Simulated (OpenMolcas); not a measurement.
# C2H5FOSi (SMILES FC1CO[SiH2]1): a chain of runs, part 3 of 3

OpenMolcas 26.06. The steps go on from the part before.

## Step 6: An energy scan at MC-PDFT[tPBE](2,2)/ANO-RCC-VDZP (DKH2, RICD fitting) (run 5)

File step5.input:

```
>>> EXPORT MOLCAS_PRINT=2
>>> COPY $CurrDir/step2.RasOrb $Project.RasOrb
>>> ForEach K in (1, 2, 3, 4, 5, 6, 7, 8, 9)

&GATEWAY
 COORD = $CurrDir/point$K.xyz
 BASIS = ANO-RCC-VDZP
 GROUP = NoSym
 RICD

&SEWARD

&RASSCF
 FILEORB = $Project.RasOrb
 SPIN = 1
 NACTEL = 2 0 0
 INACTIVE = 23
 RAS2 = 2
 ORBLISTING = Nothing
 ORBAPPEAR = Compact

&MCPDFT
 KSDFT = T:PBE
>>> EndDo
```

Command:

```bash
$ export MOLCAS_MEM=1860
$ pymolcas step5.input > step5.log
```

What it wrote:

```text
--- Start Module: gateway ---

                                              &GATEWAY

                       available to each process: 1.9 GB of memory, 1 thread

++    Symmetry information:
      ---------------------

                    Character Table for C1

                             E
                    a        1  x, y, xy, Rz, z, xz, Ry, yz, Rx, I
--

++    Basis set information:
      ----------------------

      Basis set label: F.ANO-RCC...3S2P1D.

      Electronic valence basis set:
      ------------------
      Associated Effective Charge   9.000000 au
      Associated Actual Charge      9.000000 au
      Nuclear Model: Point charge

      Shell  nPrim  nBasis  Cartesian Spherical Contaminant
         s      14       3        X
         p       9       2        X
         d       4       1                 X

      Basis set label: C.ANO-RCC...3S2P1D.

      Electronic valence basis set:
      ------------------
      Associated Effective Charge   6.000000 au
      Associated Actual Charge      6.000000 au
      Nuclear Model: Point charge

      Shell  nPrim  nBasis  Cartesian Spherical Contaminant
         s      14       3        X
         p       9       2        X
         d       4       1                 X

      Basis set label: O.ANO-RCC...3S2P1D.

      Electronic valence basis set:
      ------------------
      Associated Effective Charge   8.000000 au
      Associated Actual Charge      8.000000 au
      Nuclear Model: Point charge

      Shell  nPrim  nBasis  Cartesian Spherical Contaminant
         s      14       3        X
         p       9       2        X
         d       4       1                 X

      Basis set label: SI.ANO-RCC...4S3P1D.

      Electronic valence basis set:
      ------------------
      Associated Effective Charge  14.000000 au
      Associated Actual Charge     14.000000 au
      Nuclear Model: Point charge

      Shell  nPrim  nBasis  Cartesian Spherical Contaminant
         s      17       4        X
         p      12       3        X
         d       5       1                 X

      Basis set label: H.ANO-RCC...2S1P.

      Electronic valence basis set:
      ------------------
      Associated Effective Charge   1.000000 au
      Associated Actual Charge      1.000000 au
      Nuclear Model: Point charge

      Shell  nPrim  nBasis  Cartesian Spherical Contaminant
         s       8       2        X
         p       4       1        X
--

++    Molecular structure info:
      -------------------------

                    ************************************************
                    **** Cartesian Coordinates / bohr, angstrom ****
                    ************************************************

     Center  Label                x              y              z                     x              y              z
        1      F1              -3.261524      -0.573188      -1.347513             -1.725924      -0.303318      -0.713073
        2      C2              -1.655589      -0.157036       0.315395             -0.876100      -0.083100       0.166900
        3      C3               0.549343      -2.059424       0.289695              0.290700      -1.089800       0.153300
[... 6 lines of this table left out ...]
       10      H10              0.983036       3.283021      -2.978775              0.520200       1.737300      -1.576300

                    ***************************************
                    *    InterNuclear Distances / bohr    *
                    ***************************************

               1 F1            2 C2            3 C3            4 O4            5 SI5           6 H6
    1 F1       0.000000
    2 C2       2.348930        0.000000
    3 C3       4.405911        2.912295        0.000000
    4 O4       6.111277        4.378041        2.730569        0.000000
[... 5 lines of this table left out ...]
   10 H10      5.962185        5.444988        6.277954        5.032439        2.807044        7.086953

               7 H7            8 H8            9 H9           10 H10
    7 H7       0.000000
    8 H8       3.375875        0.000000
    9 H9       8.146416        7.421948        0.000000
   10 H10      6.867039        8.155493        4.584629        0.000000

                    *******************************************
                    *    InterNuclear Distances / angstrom    *
                    *******************************************

               1 F1            2 C2            3 C3            4 O4            5 SI5           6 H6
    1 F1       0.000000
    2 C2       1.243000        0.000000
    3 C3       2.331508        1.541120        0.000000
    4 O4       3.233949        2.316759        1.444955        0.000000
[... 5 lines of this table left out ...]
   10 H10      3.155052        2.881364        3.322150        2.663052        1.485424        3.750254

               7 H7            8 H8            9 H9           10 H10
    7 H7       0.000000
    8 H8       1.786436        0.000000
    9 H9       4.310898        3.927526        0.000000
   10 H10      3.633881        4.315701        2.426081        0.000000

[... 170 lines left out ...]
      Convergence after 11 iterations
[... 12 lines left out ...]
      conf/sym  11     Coeff  Weight
[... 14 lines left out ...]
      RASSCF energy for state  1                   -542.74850571
[... 42 lines left out ...]
      Dipole Moment (debye):
[... 113 lines left out ...]
      Wave function energy weight                0.00
[... 297 lines left out ...]
      Nuclear repulsion energy =  240.12343633
[... 89 lines left out ...]
      printout of CI-coefficients larger than  0.05 for root  1
[... 9 lines left out ...]
      *                                                    Final results                                                     *
[... 19 lines left out ...]
::    RASSCF root number  1 Total energy:   -542.76836248
[... 87 lines left out ...]
      Spin density orbitals for root   1 are written to the SPDORB.1 file
[... 117 lines left out ...]
      Total MCPDFT energy for state   1                                  -544.18175520
[... 314 lines left out ...]
      Convergence after 12 iterations
[... 12 lines left out ...]
      conf/sym  11     Coeff  Weight
[... 14 lines left out ...]
      RASSCF energy for state  1                   -542.76177798
[... 42 lines left out ...]
      Dipole Moment (debye):
[... 113 lines left out ...]
      Wave function energy weight                0.00
[... 292 lines left out ...]
      Nuclear repulsion energy =  230.95908360
[... 89 lines left out ...]
      printout of CI-coefficients larger than  0.05 for root  1
[... 9 lines left out ...]
      *                                                    Final results                                                     *
[... 19 lines left out ...]
::    RASSCF root number  1 Total energy:   -542.73396729
[... 88 lines left out ...]
      Spin density orbitals for root   1 are written to the SPDORB.1 file
[... 117 lines left out ...]
      Total MCPDFT energy for state   1                                  -544.14529884
[... 309 lines left out ...]
      Convergence after 18 iterations
[... 12 lines left out ...]
      conf/sym  11     Coeff  Weight
[... 14 lines left out ...]
      RASSCF energy for state  1                   -542.69258998
[... 42 lines left out ...]
      Dipole Moment (debye):
[... 114 lines left out ...]
      Wave function energy weight                0.00
[... 292 lines left out ...]
      Nuclear repulsion energy =  219.20647768
[... 89 lines left out ...]
      printout of CI-coefficients larger than  0.05 for root  1
[... 9 lines left out ...]
      *                                                    Final results                                                     *
[... 19 lines left out ...]
::    RASSCF root number  1 Total energy:   -542.65490370
[... 85 lines left out ...]
      Spin density orbitals for root   1 are written to the SPDORB.1 file
[... 117 lines left out ...]
      Total MCPDFT energy for state   1                                  -544.04782085
[... 309 lines left out ...]
      Convergence after 22 iterations
[... 12 lines left out ...]
      conf/sym  11     Coeff  Weight
[... 14 lines left out ...]
      RASSCF energy for state  1                   -542.63436281
[... 42 lines left out ...]
      Dipole Moment (debye):
[... 111 lines left out ...]
      Wave function energy weight                0.00
[... 292 lines left out ...]
      Nuclear repulsion energy =  207.39952379
[... 89 lines left out ...]
      printout of CI-coefficients larger than  0.05 for root  1
[... 9 lines left out ...]
      *                                                    Final results                                                     *
[... 19 lines left out ...]
::    RASSCF root number  1 Total energy:   -542.62714459
[... 85 lines left out ...]
      Spin density orbitals for root   1 are written to the SPDORB.1 file
[... 117 lines left out ...]
      Total MCPDFT energy for state   1                                  -543.99101955
[... 309 lines left out ...]
      Convergence after  9 iterations
[... 12 lines left out ...]
      conf/sym  11     Coeff  Weight
[... 14 lines left out ...]
      RASSCF energy for state  1                   -542.62551822
[... 42 lines left out ...]
      Dipole Moment (debye):
[... 26 lines left out ...]
      Total       -0.0008  -0.3649   0.0617  -0.6961   0.9893   0.1077   0.0970   0.0974  -0.1428  -0.1486
--

      Natural Bond Order analysis for root number:  1

++    Natural Bond Order analysis
      ---------------------------
      Based on LoProp computed density
      -------------------------------------------------------------------------------------
      Atom A       Atom B       Bond Order
      -------------------------------------------------------------------------------------
      NBO located      1.000 non-bonded electrons on atom F1
      NBO located      1.000 non-bonded electrons on atom F1
      NBO located      0.999 non-bonded electrons on atom C2
      NBO located      0.998 non-bonded electrons on atom C3
      NBO located      0.999 non-bonded electrons on atom O4
      NBO located      0.977 non-bonded electrons on atom O4
      NBO located      1.003 non-bonded electrons on atom SI5
      NBO located      1.000 non-bonded electrons on atom SI5
      NBO located      0.998 non-bonded electrons on atom SI5
      NBO located      0.999 non-bonded electrons on atom SI5
      NBO located      0.999 non-bonded electrons on atom SI5
      The remaining   15.937 electrons are to be considered as diffuse
--

--

      Average orbitals are written to the RASORB file
      Natural orbitals for root   1 are written to the RASORB.1 file
      Spin density orbitals for root   1 are written to the SPDORB.1 file

--- Stop Module: rasscf /rc=_RC_ALL_IS_WELL_ ---
--- Module rasscf spent 3 seconds ---

--- Start Module: mcpdft ---

                                              &MCPDFT

                       available to each process: 1.9 GB of memory, 1 thread

 ###############################################################################
 ###    WARNING: Deprecation warning: KSDF should be replaced                ###
 ###    with FUNC keyword                                                    ###
 ###############################################################################

++    Wave function specifications:
      -----------------------------

      Number of closed shell electrons          46
      Number of electrons in active shells       2
      Max number of holes in RAS1 space          0
      Max nr of electrons in RAS3 space          0
      Number of inactive orbitals               23
      Number of active orbitals                  2
      Number of secondary orbitals              74
      Spin quantum number                      0.0
      State symmetry                             1
      Number of CSFs                             3
      Number of RASSCF root(s) available         1
--

++    Orbital specifications:
      -----------------------

      Symmetry species                           1
                                                 a
      Frozen orbitals                            0
      Inactive orbitals                         23
      Active orbitals                            2
      RAS1 orbitals                              0
      RAS2 orbitals                              2
      RAS3 orbitals                              0
      Secondary orbitals                        74
      Deleted orbitals                           0
      Number of basis functions                 99
--

++    MCPDFT specifications:
      ----------------------

      Cholesky decomposition                     On
      Type of calculation                        MC-PDFT
      On-Top Functional                          T:PBE
      Exchange scaling factor                    1.00
      Correlation scaling factor                 1.00
      Wave function energy weight                0.00
--

      Numerical integration parameters
      --------------------------------
      Radial quadrature type:                         MHL
      Size of radial grid:                            75
      Lebedev angular grid:                           29
      Angular grid pruned with the crowding factor:  3.00E+00
                                 and fading factor:  6.00E+00
      Screening threshold for integral computation:   1.00E-11
      Radial quadrature accuracy:                     1.00E-25
      Maximum batch size:                             128
      AO values are stored on disk

++    DFT functional specifications:
      ------------------------------
      Using Libxc version: 6.2.2
      Please cite the following reference:
      S. Lehtola, C. Steigemann, M. J.T. Oliveira, and M. A.L. Marques.,  SoftwareX 7, 1–5 (2018) doi:10.1016/j.softx.2017.11.002

      * Perdew, Burke & Ernzerhof
        - J. P. Perdew, K. Burke, and M. Ernzerhof.,  Phys. Rev. Lett. 77, 3865 (1996) doi:10.1103/PhysRevLett.77.3865
        - J. P. Perdew, K. Burke, and M. Ernzerhof.,  Phys. Rev. Lett. 78, 1396 (1997) doi:10.1103/PhysRevLett.78.1396
      * Perdew, Burke & Ernzerhof
        - J. P. Perdew, K. Burke, and M. Ernzerhof.,  Phys. Rev. Lett. 77, 3865 (1996) doi:10.1103/PhysRevLett.77.3865
        - J. P. Perdew, K. Burke, and M. Ernzerhof.,  Phys. Rev. Lett. 78, 1396 (1997) doi:10.1103/PhysRevLett.78.1396
--
   File JOBOLD not found -- use JOBIPH.
      The MO-coefficients are taken from the file:
      JOBIPH
 Reference MC-SCF energies taken from JOBIPH

++    MC-PDFT RESULTS, STATE 0001
      ---------------------------

      MCSCF reference energy                                             -542.62551822

      Integrated total density:                                                 48.000
      Integrated alpha density before functional transformation:                24.000
      Integrated  beta density before functional transformation:                24.000
      Integrated alpha density  after functional transformation:                24.995
      Integrated  beta density  after functional transformation:                23.005
      Integrated alpha tau     before functional transformation:                 0.000
      Integrated  beta tau     before functional transformation:                 0.000
      Integrated alpha tau      after functional transformation:                 0.000
      Integrated  beta tau      after functional transformation:                 0.000
      NOTE:
      Densities after transformation are intermediate quantities
      and should not be interpreted as real spin densities

      Exchange energy scaling factor                                          1.000000
      Correlation energy scaling factor                                       1.000000

      Integrated alpha exchange energy                                      -25.999435
      Integrated beta  exchange energy                                      -24.709341
      Integrated  correlation   energy                                       -1.624434

      Nuclear Repulsion energy                                            200.64992275
      CASSCF contribution energy                                         -491.65434468
      On-top energy                                                       -52.33321019

      Total MCPDFT energy for state   1                                  -543.98755488
--

::    MCPDFT root number  1 Total energy:   -543.98755488

--- Stop Module: mcpdft /rc=_RC_ALL_IS_WELL_ ---
--- Module mcpdft spent 2 seconds ---

>>> END FOREACH

.##################.
.# Happy landing! #.
.##################.

    Timing: Wall=104.38 User=98.50 System=5.67
```

It took 1.8 min on 1 thread of Intel Xeon Platinum 8375C at 2.90GHz (Ice Lake), shared host; peak memory 0.086 GiB.

The scan, from its lowest point:

| C2–F1 (Å) | energy (kJ/mol) |
| --- | --- |
| 1.243 | 49.4 |
| 1.381 | 0.0 |
| 1.519 | 19.3 |
| 1.726 | 95.7 |
| 2.003 | 214.6 |
| 2.348 | 351.6 |
| 2.762 | 457.7 |
| 3.315 | 500.8 |
| 4.144 | 509.9 |

## Step 7: Summary of results

The summary covers parts 1 to 3.

| quantity | value |
| --- | --- |
| run 1, HF/ANO-RCC-MB: total energy | -542.36042 Eh |
| run 1, HF/ANO-RCC-MB: dipole moment | 1.65 D |
| run 1, HF/ANO-RCC-MB: HOMO energy | -12.38 eV |
| run 1, HF/ANO-RCC-MB: LUMO energy | 4.08 eV |
| run 1, HF/ANO-RCC-MB: HOMO–LUMO gap | 16.46 eV |
| run 2, CASSCF(2,2)/ANO-RCC-VDZP: total energy | -542.76837 Eh |
| run 2, CASSCF(2,2)/ANO-RCC-VDZP: dipole moment (CASSCF density) | 1.44 D |
| run 3, CASPT2(2,2)/ANO-RCC-VDZP: lowest energy of the scan | -543.49501 Eh |
| run 4, SC-NEVPT2(2,2)/ANO-RCC-VDZP: lowest energy of the scan | -543.49380 Eh |
| run 5, MC-PDFT[tPBE](2,2)/ANO-RCC-VDZP: lowest energy of the scan | -544.18176 Eh |
